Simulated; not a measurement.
# ScAl2: scans of the energy surface, part 3 of 3

Aim: for ScAl2, disturb the structure and relax it again and break the symmetry and see whether a relaxation comes back.

DFT r2SCAN, scalar-relativistic, plane waves, PAW.

### 8 Relaxation of the disturbed structure

Contents of input.yaml:

```yaml
crystal:
  lattice:
    - [0.0, 3.7776526849, 3.7776526849]
    - [3.7776526849, 0.0, 3.7776526849]
    - [3.7776526849, 3.7776526849, 0.0]
  atoms:
    - { symbol: Sc, position: [0.4351151936, 0.5582772162, 0.4944189596] }
    - { symbol: Sc, position: [0.6851151936, 0.8082772162, 0.7444189596] }
    - { symbol: Al, position: [0.1574424032, 0.0958613919, 0.1277905202] }
    - { symbol: Al, position: [0.6574424032, 0.0958613919, 0.1277905202] }
    - { symbol: Al, position: [0.1574424032, 0.5958613919, 0.1277905202] }
    - { symbol: Al, position: [0.1574424032, 0.0958613919, 0.6277905202] }
basis:
  ecutwfc: 500
kpoints:
  mp_grid: { grid: [8, 8, 8] }
hamiltonian:
  xc: r2scan
scf:
  occupations: { method: gaussian, width: 0.15 }
output:
  forces: true
  stress: true
  eigenvalues: true
  write_density: true
  write_potential: true
  elf: true
  volumetric_format: npy
relax:
  adjacent_minimum: "off"
  f_tol: 0.01
  max_steps: 80
  cell: { stress_tol: 0.1 }
```

Launch:

```console
$ dft run input.yaml --threads 2 --pin off --max-ram 5120MiB --backend cpu --events-out ev --progress --plain --runs-dir out
```

Output:

```text
Warning: RAYON_NUM_THREADS=2 ignored (pool sized by the plan → 2); use --threads N
Engine: dft, x86_64-unknown-linux-gnu
Pseudopotentials: kind: paw
Pseudopotential: Sc, paw, valence charge 11, recommended cutoff 500 eV (meta_gga), Sc.paw
Pseudopotential: Al, paw, valence charge 3, recommended cutoff 500 eV (meta_gga), Al.paw
Functional definition: r2SCAN
  parameter k0 = 0.174
  parameter k1 = 0.065
  parameter a1 = 4.9479
  exchange = r2scan_x(k0 = k0, k1 = k1, a1 = a1)
  correlation = r2scan_c
Crystal: 6 atoms, lattice volume = 107.819 Å³
Basis set: ecut = 500 eV, 2733 PW (Γ), exchange–correlation on 160×160×160 points (64 copies of the dense FFT grid, shifted against one another)
Bands: 23, of which v1, the nominal top of the filled ones, is band 17 counted from 1 (16 counted from 0)
Symmetry: 1 space group operations
Space group: P1 (ITA 1), of the structure as read, at distance tolerance 4.8e-5 Å
k-points: 260 of 512 (time reversal used)
Non-local potential: Sc, projectors of the file, l = 0: 3, l = 1: 2, l = 2: 3, l = 3: 1
Non-local potential: Al, projectors of the file, l = 0: 2, l = 1: 2, l = 2: 1
PAW form: soft (Blöchl's): semilocal exchange-correlation on the pseudo side does not see the compensation charge
PAW frozen core: Sc, regenerated for the run's functional (the file was generated under x = pbe(κ = 0.804, μ = 0.2195149727645171), c = pbe(β = 0.06672455060314922))
PAW frozen core: Al, regenerated for the run's functional (the file was generated under x = pbe(κ = 0.804, μ = 0.2195149727645171), c = pbe(β = 0.06672455060314922))
PAW one-centre angular grid: Sc, 590 points (default); XC on 160 Gauss nodes
PAW one-centre angular grid: Al, 302 points (default); XC on 160 Gauss nodes
Initial density: superposition of atomic densities (neutral atoms: chi_scale 0, normalization atom), corrected by the library's trained network
Initial wavefunctions: pseudopotential atomic-orbital guess
Functional: x = r2scan, c = r2scan; τ floored in thin density (d = 2e-4 eV/Å³)
SCF iter   1: F=—  HF=-6444.904546 eV  |F-HF|=—  |Δ(HF+E_count)|=         —  Δρ=9.10e-3  dr2=1.29e-1  dr2_τ=3.67e-2  ethr=1.77e-3  ⟨swp⟩=5.9  Hψ=30415  notcnv=0
preconditioner: auto → Kerker (q_TF=auto, 2.251 Å⁻¹)  [metal: Δε(μ)=0.004 eV  Ē_g=5.443 eV  σ=0.150 eV  W_gap=0.02  n_scr=14 (ndim 8)  ℏωp=15.2 eV  f_vac=0.000  D(μ)=3.25/eV (n_scr^D=14)]
SCF iter   2: F=—  HF=-6444.968664 eV  |F-HF|=—  |Δ(HF+E_count)|=   6.41e-2  Δρ=3.13e-3  dr2=1.26e-2  dr2_τ=1.05e-3  ethr=3.81e-4  ⟨swp⟩=2.5  Hψ=12912  notcnv=0  defer=256
SCF iter   3: F=—  HF=-6444.968162 eV  |F-HF|=—  |Δ(HF+E_count)|=   5.02e-4  Δρ=1.28e-3  dr2=1.57e-3  dr2_τ=9.12e-5  ethr=3.71e-5  ⟨swp⟩=2.6  Hψ=8744  notcnv=0  defer=256
SCF iter   4: F=—  HF=-6444.968490 eV  |F-HF|=—  |Δ(HF+E_count)|=   3.28e-4  Δρ=2.66e-4  dr2=8.34e-5  dr2_τ=1.23e-6  ethr=4.62e-6  ⟨swp⟩=2.2  Hψ=9682  notcnv=0  defer=256
SCF iter   5: F=—  HF=-6444.968510 eV  |F-HF|=—  |Δ(HF+E_count)|=   2.05e-5  Δρ=5.18e-5  dr2=2.88e-6  dr2_τ=2.32e-7  ethr=2.45e-7  ⟨swp⟩=2.3  Hψ=8718  notcnv=0  defer=256
SCF iter   6: F=—  HF=-6444.968512 eV  |F-HF|=—  |Δ(HF+E_count)|=   1.72e-6  Δρ=2.80e-5  dr2=1.40e-6  dr2_τ=7.09e-8  ethr=8.47e-9  ⟨swp⟩=3.0  Hψ=10391  notcnv=0  defer=256
SCF iter   7: F=—  HF=-6444.968512 eV  |F-HF|=—  |Δ(HF+E_count)|=   9.99e-9  Δρ=1.17e-5  dr2=2.49e-7  dr2_τ=8.32e-9  ethr=4.11e-9  ⟨swp⟩=2.5  Hψ=8569  notcnv=0  defer=256
SCF iter   8: F=-6444.968512 eV  HF=-6444.968512 eV  |F-HF|=2.66e-9  |Δ(HF+E_count)|=   6.63e-8  Δρ=3.75e-6  dr2=2.25e-8  dr2_τ=8.28e-10  ethr=2.94e-10  ⟨swp⟩=12.8  Hψ=38042  notcnv=0
SCF 1 converged in 8 iterations: F = -6444.968512 eV  dr2 = 2.25e-8
relax step   1: F+E_penalty+E_count = -6444.96851188 eV  Δ(F+E_penalty+E_count) = +0.000e0 eV  max|allowed force component| = 1.979e0 eV/Å  Δτ_max = 0.0000 Å  P = +4.676 GPa  Ω = 107.819 Å³  (8 SCF iters, dr2 threshold 1.00e-7 eV, accepted)
Crystal: 6 atoms, lattice volume = 108.997 Å³
Initial density: handed on by an earlier stage of this run
Initial wavefunctions: those handed on with the density
iter 1 solved again at ethr=1.50e-3 eV; its pass at ethr=3.10e-3 eV (dr2=5.09e-1 eV) is discarded
SCF iter   1: F=—  HF=-6445.660463 eV  |F-HF|=—  |Δ(HF+E_count)|=         —  Δρ=1.33e-2  dr2=5.11e-1  dr2_τ=3.88e0  ethr=1.50e-3  ⟨swp⟩=1.0  Hψ=40264  notcnv=0
preconditioner: auto → Kerker (q_TF=auto, 2.247 Å⁻¹)  [metal: Δε(μ)=0.002 eV  Ē_g=5.341 eV  σ=0.150 eV  W_gap=0.01  n_scr=14 (ndim 8)  ℏωp=15.1 eV  f_vac=0.000  D(μ)=4.10/eV (n_scr^D=26)]
SCF iter   2: F=—  HF=-6445.916600 eV  |F-HF|=—  |Δ(HF+E_count)|=   2.56e-1  Δρ=7.49e-3  dr2=1.64e-1  dr2_τ=1.72e-3  ethr=1.50e-3  ⟨swp⟩=2.3  Hψ=11543  notcnv=0  defer=1
SCF iter   3: F=—  HF=-6445.875462 eV  |F-HF|=—  |Δ(HF+E_count)|=   4.11e-2  Δρ=2.79e-3  dr2=1.72e-2  dr2_τ=1.12e-3  ethr=4.82e-4  ⟨swp⟩=2.0  Hψ=9379  notcnv=0  defer=5
SCF iter   4: F=—  HF=-6445.873024 eV  |F-HF|=—  |Δ(HF+E_count)|=   2.44e-3  Δρ=1.08e-3  dr2=2.88e-3  dr2_τ=6.73e-5  ethr=5.06e-5  ⟨swp⟩=2.1  Hψ=7125  notcnv=0  defer=5
SCF iter   5: F=—  HF=-6445.872785 eV  |F-HF|=—  |Δ(HF+E_count)|=   2.38e-4  Δρ=4.10e-4  dr2=2.70e-4  dr2_τ=8.66e-6  ethr=8.48e-6  ⟨swp⟩=2.2  Hψ=8076  notcnv=0  defer=6
SCF iter   6: F=—  HF=-6445.872827 eV  |F-HF|=—  |Δ(HF+E_count)|=   4.18e-5  Δρ=2.53e-4  dr2=1.24e-4  dr2_τ=5.64e-6  ethr=7.93e-7  ⟨swp⟩=2.8  Hψ=9551  notcnv=0  defer=6
SCF iter   7: F=—  HF=-6445.872818 eV  |F-HF|=—  |Δ(HF+E_count)|=   8.82e-6  Δρ=9.05e-5  dr2=1.61e-5  dr2_τ=5.26e-7  ethr=3.66e-7  ⟨swp⟩=2.1  Hψ=6947  notcnv=0  defer=7
SCF iter   8: F=-6445.872819 eV  HF=-6445.872819 eV  |F-HF|=2.98e-8  |Δ(HF+E_count)|=   1.90e-7  Δρ=1.24e-5  dr2=2.30e-7  dr2_τ=1.08e-8  ethr=1.76e-9  ⟨swp⟩=8.9  Hψ=45286  notcnv=0
SCF 2 converged in 8 iterations: F = -6445.872819 eV  dr2 = 2.30e-7
relax step   2: F+E_penalty+E_count = -6445.87281865 eV  Δ(F+E_penalty+E_count) = -9.043e-1 eV  max|allowed force component| = 6.735e-1 eV/Å  Δτ_max = 0.1949 Å  P = -0.118 GPa  Ω = 108.997 Å³  energy of the carried Pulay correction = -2.841e-4 eV  (8 SCF iters, dr2 threshold 6.00e-7 eV, accepted)
Crystal: 6 atoms, lattice volume = 106.884 Å³
iter 1 solved again at ethr=6.50e-4 eV; its pass at ethr=3.10e-3 eV (dr2=2.21e-1 eV) is discarded
SCF iter   1: F=—  HF=-6445.783139 eV  |F-HF|=—  |Δ(HF+E_count)|=         —  Δρ=9.00e-3  dr2=2.24e-1  dr2_τ=2.28e0  ethr=6.50e-4  ⟨swp⟩=1.0  Hψ=39170  notcnv=0
preconditioner: auto → Kerker (q_TF=auto, 2.254 Å⁻¹)  [metal: Δε(μ)=0.001 eV  Ē_g=5.410 eV  σ=0.150 eV  W_gap=0.00  n_scr=14 (ndim 8)  ℏωp=15.2 eV  f_vac=0.000  D(μ)=4.12/eV (n_scr^D=26)]
SCF iter   2: F=—  HF=-6446.083295 eV  |F-HF|=—  |Δ(HF+E_count)|=   3.00e-1  Δρ=5.20e-3  dr2=8.09e-2  dr2_τ=9.09e-4  ethr=6.50e-4  ⟨swp⟩=2.0  Hψ=11960  notcnv=0
SCF iter   3: F=—  HF=-6446.062007 eV  |F-HF|=—  |Δ(HF+E_count)|=   2.13e-2  Δρ=2.52e-3  dr2=1.08e-2  dr2_τ=1.14e-3  ethr=2.38e-4  ⟨swp⟩=2.0  Hψ=9396  notcnv=0
SCF iter   4: F=—  HF=-6446.060388 eV  |F-HF|=—  |Δ(HF+E_count)|=   1.62e-3  Δρ=8.79e-4  dr2=1.07e-3  dr2_τ=7.26e-5  ethr=3.18e-5  ⟨swp⟩=2.3  Hψ=7598  notcnv=0
SCF iter   5: F=—  HF=-6446.060437 eV  |F-HF|=—  |Δ(HF+E_count)|=   4.84e-5  Δρ=3.09e-4  dr2=1.14e-4  dr2_τ=7.29e-6  ethr=3.15e-6  ⟨swp⟩=2.6  Hψ=9383  notcnv=0
SCF iter   6: F=—  HF=-6446.060460 eV  |F-HF|=—  |Δ(HF+E_count)|=   2.30e-5  Δρ=1.77e-4  dr2=4.33e-5  dr2_τ=2.86e-6  ethr=3.35e-7  ⟨swp⟩=2.7  Hψ=9346  notcnv=0
SCF iter   7: F=—  HF=-6446.060462 eV  |F-HF|=—  |Δ(HF+E_count)|=   2.33e-6  Δρ=6.08e-5  dr2=4.80e-6  dr2_τ=2.70e-7  ethr=1.27e-7  ⟨swp⟩=2.4  Hψ=8045  notcnv=0
SCF iter   8: F=-6446.060462 eV  HF=-6446.060463 eV  |F-HF|=3.06e-8  |Δ(HF+E_count)|=   5.83e-7  Δρ=1.03e-5  dr2=1.39e-7  dr2_τ=7.94e-9  ethr=1.76e-9  ⟨swp⟩=8.0  Hψ=43450  notcnv=0
SCF 3 converged in 8 iterations: F = -6446.060462 eV  dr2 = 1.39e-7
relax step   3: F+E_penalty+E_count = -6446.06046248 eV  Δ(F+E_penalty+E_count) = -1.876e-1 eV  max|allowed force component| = 2.464e-2 eV/Å  Δτ_max = 0.1504 Å  P = +0.884 GPa  Ω = 106.884 Å³  energy of the carried Pulay correction = +2.277e-4 eV  (8 SCF iters, dr2 threshold 6.00e-7 eV, accepted)
Crystal: 6 atoms, lattice volume = 107.857 Å³
iter 1 solved again at ethr=6.01e-7 eV; its pass at ethr=3.10e-3 eV (dr2=2.04e-4 eV) is discarded
SCF iter   1: F=—  HF=-6446.061088 eV  |F-HF|=—  |Δ(HF+E_count)|=         —  Δρ=3.53e-4  dr2=1.92e-4  dr2_τ=2.30e-3  ethr=6.01e-7  ⟨swp⟩=2.0  Hψ=36110  notcnv=0
preconditioner: auto → Kerker (q_TF=auto, 2.251 Å⁻¹)  [metal: Δε(μ)=0.058 eV  Ē_g=5.391 eV  σ=0.150 eV  W_gap=0.21  n_scr=14 (ndim 8)  ℏωp=15.2 eV  f_vac=0.000  D(μ)=4.10/eV (n_scr^D=26)]
SCF iter   2: F=—  HF=-6446.064098 eV  |F-HF|=—  |Δ(HF+E_count)|=   3.01e-3  Δρ=1.87e-4  dr2=5.17e-5  dr2_τ=1.32e-6  ethr=5.66e-7  ⟨swp⟩=2.0  Hψ=10468  notcnv=0
SCF iter   3: F=—  HF=-6446.064087 eV  |F-HF|=—  |Δ(HF+E_count)|=   1.10e-5  Δρ=6.88e-5  dr2=7.36e-6  dr2_τ=2.47e-7  ethr=1.52e-7  ⟨swp⟩=2.0  Hψ=8278  notcnv=0
SCF iter   4: F=—  HF=-6446.064086 eV  |F-HF|=—  |Δ(HF+E_count)|=   1.05e-6  Δρ=2.10e-5  dr2=6.42e-7  dr2_τ=2.52e-8  ethr=2.17e-8  ⟨swp⟩=2.3  Hψ=8381  notcnv=0
SCF iter   5: F=-6446.064086 eV  HF=-6446.064086 eV  |F-HF|=2.12e-9  |Δ(HF+E_count)|=   2.71e-8  Δρ=6.06e-6  dr2=4.62e-8  dr2_τ=1.96e-9  ethr=1.76e-9  ⟨swp⟩=9.4  Hψ=39200  notcnv=0
SCF 4 converged in 5 iterations: F = -6446.064086 eV  dr2 = 4.62e-8
relax step   4: F+E_penalty+E_count = -6446.06408631 eV  Δ(F+E_penalty+E_count) = -3.624e-3 eV  max|allowed force component| = 1.615e-3 eV/Å  Δτ_max = 0.0032 Å  P = +0.006 GPa  Ω = 107.857 Å³  energy of the carried Pulay correction = -9.122e-6 eV  (5 SCF iters, dr2 threshold 6.00e-7 eV, accepted)
Initial wavefunctions: pseudopotential atomic-orbital guess (no wavefunctions were taken with the density)
iter 1 solved again at ethr=1.59e-7 eV; its pass at ethr=3.10e-3 eV (dr2=5.41e-5 eV) is discarded
SCF iter   1: F=—  HF=-6446.064092 eV  |F-HF|=—  |Δ(HF+E_count)|=         —  Δρ=6.18e-6  dr2=4.62e-8  dr2_τ=2.65e-9  ethr=1.59e-7  ⟨swp⟩=3.0  Hψ=44823  notcnv=0
preconditioner: auto → Kerker (q_TF=auto, 2.251 Å⁻¹)  [metal: Δε(μ)=0.065 eV  Ē_g=5.391 eV  σ=0.150 eV  W_gap=0.23  n_scr=14 (ndim 8)  ℏωp=15.2 eV  f_vac=0.000  D(μ)=4.11/eV (n_scr^D=26)]
SCF iter   2: F=—  HF=-6446.064093 eV  |F-HF|=—  |Δ(HF+E_count)|=   9.58e-7  Δρ=3.89e-6  dr2=2.06e-8  dr2_τ=1.15e-9  ethr=1.36e-10  ⟨swp⟩=2.1  Hψ=8961  notcnv=0
SCF iter   3: F=—  HF=-6446.064093 eV  |F-HF|=—  |Δ(HF+E_count)|=   3.44e-9  Δρ=9.23e-7  dr2=1.54e-9  dr2_τ=1.22e-10  ethr=6.06e-11  ⟨swp⟩=2.8  Hψ=9883  notcnv=0
SCF iter   4: F=-6446.064093 eV  HF=-6446.064093 eV  |F-HF|=4.82e-11  |Δ(HF+E_count)|=  6.46e-11  Δρ=2.90e-7  dr2=1.23e-10  dr2_τ=1.23e-11  ethr=1.00e-12  ⟨swp⟩=4.9  Hψ=31828  notcnv=0
SCF 5 converged in 4 iterations: F = -6446.064093 eV  dr2 = 1.23e-10
relax step   5: F+E_penalty+E_count = -6446.06409335 eV  Δ(F+E_penalty+E_count) = -7.044e-6 eV  max|allowed force component| = 1.561e-3 eV/Å  Δτ_max = 0.0000 Å  P = +0.010 GPa  Ω = 107.857 Å³  stress off target by 5.66e-2 GPa  SCF on the basis re-selected at this cell (its energy is not comparable with the rows above)  (4 SCF iters)
basis re-selected at this cell: Δ(F+E_penalty+E_count) = -7.044e-6 eV, ΔP = +0.004 GPa vs the last step (what re-selecting the basis moved, of the pressure what is left beyond the Pulay correction that the steps carried, after the strain that the cell walked since its last selection, with what the two solves' SCF thresholds leave and, on support functions, any second-order correction that the steps lacked; it is no measure of the basis error at this ecutwfc). This SCF's stress stands 5.66e-2 GPa from its target on what of the cell is left free (relax.cell.stress_tol is 1.00e-1 GPa) and its largest allowed force component is 1.56e-3 eV/Å (relax.f_tol is 1.00e-2 eV/Å): within both
SCF converged after 4 iterations
Free energy (F): -6446.064093 eV
Harris-Foulkes:  -6446.064093 eV  (|F-HF|=4.82e-11)
Internal energy: -6446.017824 eV  (E = F + TS)
E sigma→0 (E₀):  -6446.040958 eV
Entropy (-TS):   -0.046270 eV (-7.712 meV/atom)
Fermi energy:    9.078645 eV
--- Per-component energies (eV) ---
  E_band       = -313.243255
  E_kinetic    = 617.639395
  E_local      = -1942.239766  (includes V_loc(G=0)·N_el)
  E_nonlocal   = 202.293528
  E_hartree    = 726.804926
  E_xc         = -349.560604
  E_vxc        = -410.278869  (∫ρ·V_xc dr)
  E_paw        = -3821.376233  (= ΣΔE_a)
  E_vpaw       = -257.464745  (= ΣTr[D̂ρ^β])
  E_aug_tail   = 0.000007  (compensation charges beyond the density's cutoff)
  E_vtau       = 23.197442  (kinetic-family band-sum trace: ∫τ·v_τ [+ j·A + Jᵃ·Aᵃ] dr)
  E_ewald      = -1878.861660
  E_core_change = -0.717416  (= ΣΔE_core)
  E_smearing   = -0.046270  (= −TS)
  E_closure    = 0.000000  (closes the sum)
  Σ components = -6446.064093   (vs F -6446.064093, Δ=0.00e0)
--- Forces (eV/Å), atoms counted from 1 ---
  atom   1  Sc     0.00000283     0.00047708    -0.00154477
  atom   2  Sc    -0.00042494     0.00081220     0.00156136
  atom   3  Al     0.00073962    -0.00080427     0.00043943
  atom   4  Al    -0.00044849     0.00019527    -0.00081382
  atom   5  Al    -0.00062167     0.00025938     0.00072805
  atom   6  Al     0.00075179    -0.00093827    -0.00037016
  max |Σ_I F_I| component: 1.38e-6 eV/Å
--- Stress (GPa, compression-positive) ---
        0.011745       0.041122       0.003103
        0.041122       0.018850      -0.004869
        0.003103      -0.004869       0.000397
  P = ⅓ Tr σ = 0.0103 GPa (0.103 kbar)
--- Band table (eV; the first three rows and the last of 260) ---
  k-point 0: bands = ["-42.4453", "-42.4050", "-20.1372", "-20.1371", "-20.1369", "-20.0278", "-20.0277", "-20.0275", "-1.1919", "4.7790", "6.3021", "6.3042", "6.3066", "6.5739", "6.5759", "6.5787", "7.2519", "7.2525", "9.4994", "11.3014", "11.3024", "11.3033", "12.0970"]
  k-point 1: bands = ["-42.4441", "-42.4061", "-20.1392", "-20.1390", "-20.1372", "-20.0281", "-20.0257", "-20.0255", "-1.0707", "4.2543", "5.6926", "5.9706", "5.9729", "6.7203", "6.7224", "7.5266", "7.5653", "7.5662", "9.9486", "10.9644", "11.3294", "11.3303", "12.0341"]
  k-point 2: bands = ["-42.4410", "-42.4092", "-20.1441", "-20.1438", "-20.1377", "-20.0292", "-20.0210", "-20.0208", "-0.7200", "3.1807", "5.3304", "5.5808", "5.5826", "6.8430", "6.8448", "8.1601", "8.1623", "8.5626", "10.2274", "11.0069", "11.3733", "11.3740", "11.8106"]
  k-point 259: bands = ["-42.4351", "-42.4151", "-20.1504", "-20.1501", "-20.1388", "-20.0304", "-20.0150", "-20.0148", "0.1705", "1.5871", "5.1057", "5.2387", "5.2401", "6.9764", "6.9789", "8.7293", "8.9310", "8.9334", "10.8564", "10.8577", "11.0525", "11.8860", "12.2095"]
--- Relaxed structure (4 steps of the walk, 4 accepted, 1 SCFs on fresh bases) ---
  F+E_penalty+E_count = -6446.06409335 eV   max|allowed force component| = 1.561e-3 eV/Å   (the final SCF, on the basis selected at the relaxed cell)
  cell:  # Å, volume = 107.8568 Å³
    - [-0.0011179270861154627, 3.7780248529040885, 3.7784363339405966]
    - [3.7779829140922123, -0.0009174057256612419, 3.7782358125801423]
    - [3.7770205558656187, 3.7768619733170405, 4.495250093250618e-5]
  atoms:
    - { symbol: Sc, position: [0.5000004533102227, 0.5000282177360161, 0.4999764210187554] }
    - { symbol: Sc, position: [0.7499626579326275, 0.7500078785344051, 0.7500059611076625] }
    - { symbol: Al, position: [0.12504101200027062, 0.12494055672706583, 0.12501787827063893] }
    - { symbol: Al, position: [0.6250069334868549, 0.12507494425755766, 0.12495654157431046] }
    - { symbol: Al, position: [0.12492379054458963, 0.624995443889593, 0.12504303056367905] }
    - { symbol: Al, position: [0.1250651527254351, 0.1249529588553622, 0.6250001674649539] }
```

Run time: 4.3 min. Hardware: 2 threads of Oxide Virtual Turin-like (Zen 5), shared host; peak memory 1.2 GiB.

Relaxation path:

| step | E - E(step 1) (eV/cell) | largest force component (eV/Å) | pressure (GPa) | volume (Å³) |
| --- | --- | --- | --- | --- |
| 1 | 0.0000 | 1.9786 | 4.68 | 107.82 |
| 2 | -0.9043 | 0.6735 | -0.12 | 109.00 |
| 3 | -1.0919 | 0.0246 | 0.88 | 106.88 |
| 4 | -1.0956 | 0.0016 | 0.01 | 107.86 |
| 5 | -1.0956 | 0.0016 | 0.01 | 107.86 |

Step 1 is the start. Step 5 repeats the geometry before it on a plane-wave basis chosen anew for that cell, so its energy need not be comparable with the rows above.

|  | before | after | change |
| --- | --- | --- | --- |
| a (Å) | 5.342 | 5.343 | 0.0 % |
| b (Å) | 5.342 | 5.343 | 0.0 % |
| c (Å) | 5.342 | 5.341 | 0.0 % |
| β (°) | 60.00 | 60.01 | 0.0 % |
| γ (°) | 60.00 | 60.01 | 0.0 % |
| volume (Å³/atom) | 17.97 | 17.98 | 0.0 % |
| shortest distance (Å) | 2.671 | 2.671 | 0.0 % |
| space group (0.01 Å) | P1 | Fd-3m | changed |

Axes a, b and c in the maps are those of this run's conventional cell (a, b, c = 7.556, 7.556, 7.557 Å).

Density in a lattice plane of the grid's cell (edges 7.56 and 7.56 Å, at 0.125 of the third edge), which holds Al.

Values in e/Å³, 12 rows by 12 columns:
```
0.23 0.19 0.15 0.13 0.12 0.14 0.21 0.14 0.15 0.21 0.09 0.09
0.21 0.15 0.14 0.20 0.14 0.12 0.13 0.15 0.19 0.23 0.09 0.09
0.18 0.13 0.20 0.48 0.20 0.13 0.18 0.21 0.23 0.25 0.23 0.21
0.13 0.12 0.14 0.20 0.14 0.15 0.21 0.09 0.09 0.23 0.19 0.15
0.21 0.14 0.12 0.13 0.15 0.19 0.23 0.09 0.09 0.21 0.15 0.14
0.54 0.21 0.13 0.18 0.21 0.23 0.25 0.23 0.21 0.18 0.13 0.21
0.21 0.14 0.15 0.21 0.09 0.09 0.23 0.19 0.15 0.13 0.12 0.14
0.13 0.15 0.19 0.23 0.09 0.09 0.21 0.15 0.14 0.20 0.14 0.12
0.18 0.21 0.23 0.25 0.23 0.21 0.18 0.13 0.20 0.48 0.20 0.13
0.21 0.09 0.09 0.23 0.19 0.15 0.13 0.12 0.14 0.20 0.14 0.15
0.23 0.09 0.09 0.21 0.15 0.14 0.21 0.14 0.12 0.13 0.15 0.19
0.25 0.23 0.21 0.18 0.13 0.21 0.54 0.21 0.13 0.18 0.21 0.23
```
Columns run along the first of these edges and rows up along the second, over one cell in 12 and 12 even steps from the bottom left corner. Atoms in the plane (fractional): Al at (0.12, 0.12), Al at (0.62, 0.62), Al at (0.38, 0.37), Al at (0.88, 0.87).

ELF in the same plane.

Ten even steps from ' ' (0.03) to '@' (0.69):
```
@@@@%%%%%%####**==::  ..::..  ::++%%@@**::  ::##
%%%%##**==--------::....    ..--**%%##::  ..  ::
%%%%**--..    ....::--------==**##%%%%::      ::
@@%%++::  ..::....::==**####%%%%%%@@@@##::..::**
@@##==....::--::....==##@@@@%%##%%@@@@@@%%##%%@@
##**==::  ..::..  ::++%%@@**::..::##@@@@%%%%%%##
------::....    ..--**%%%%::      ::%%%%##**==--
  ....::--------==**##%%%%::  ..  ::##%%**--..  
::..  ::==**####%%%%%%@@@@##::  ::**@@%%++::  ..
--::....==%%@@@@%%%%%%@@@@@@%%%%%%@@@@##==....::
::..  ::++%%@@**::  ::##@@@@%%%%%%####**==::  ..
    ..--**%%##::  ..  ::%%%%##**==--------::....
----==**##%%%%::      ::%%%%**--..    ....::----
####%%%%%%@@@@##::..::**@@%%++::  ..::....::==**
@@@@%%##%%@@@@@@%%##%%@@@@##==....::--::....==##
@@**::..::##@@@@%%%%%%####**==::  ..::..  ::++%%
%%::      ::%%%%##**==--------::....    ..--**%%
%%::  ..  ::##%%**--..    ....::--------==**##%%
@@##::  ::**@@%%++::  ..::..  ::==**####%%%%%%@@
@@@@%%%%%%@@@@##==....::--::....==%%@@@@%%%%%%@@
```
Columns run along the first of these edges and rows up along the second, over one cell in 24 and 20 even steps from the bottom left corner. Atoms in the plane (fractional): Al at (0.12, 0.12), Al at (0.62, 0.62), Al at (0.38, 0.37), Al at (0.88, 0.87).

Both are smooth fields of the valence electrons: close to the nuclei they are not physical.

Outside the cores ELF peaks at 0.75 on the Al–Al line, 1.4 Å from Al.

### 9 Results

This closing draws on all 3 parts. Changes of volume or cell count from the first structure of part 1.

| quantity | value |
| --- | --- |
| cost of the disturbance (symmetry broken, then relaxed, step 3) | 1.8 meV/atom |
| end of the relaxation, from the reference (symmetry broken, then relaxed, step 3) | +0.0 meV/atom |
| final space group (symmetry broken, then relaxed, step 3) | Fd-3m (tolerance 0.05 Å; reference Fd-3m) |
| volume change (symmetry broken, then relaxed, step 3) | +0.06 % |
| cost of the disturbance (test of stability by relaxation, step 6) | 182.6 meV/atom |
| end of the relaxation, from the reference (test of stability by relaxation, step 6) | +0.0 meV/atom |
| final space group (test of stability by relaxation, step 6) | Fd-3m (tolerance 0.05 Å; reference Fd-3m) |
| volume change (test of stability by relaxation, step 6) | +0.03 % |

What this shows: Symmetry broken, then relaxed, step 3: the relaxation returns to the undisturbed structure, within 1.5 meV/atom: a sign of a true local minimum against this disturbance. Test of stability by relaxation, step 6: it comes back to the reference (within 1.5 meV/atom), so the structure resists this disturbance.
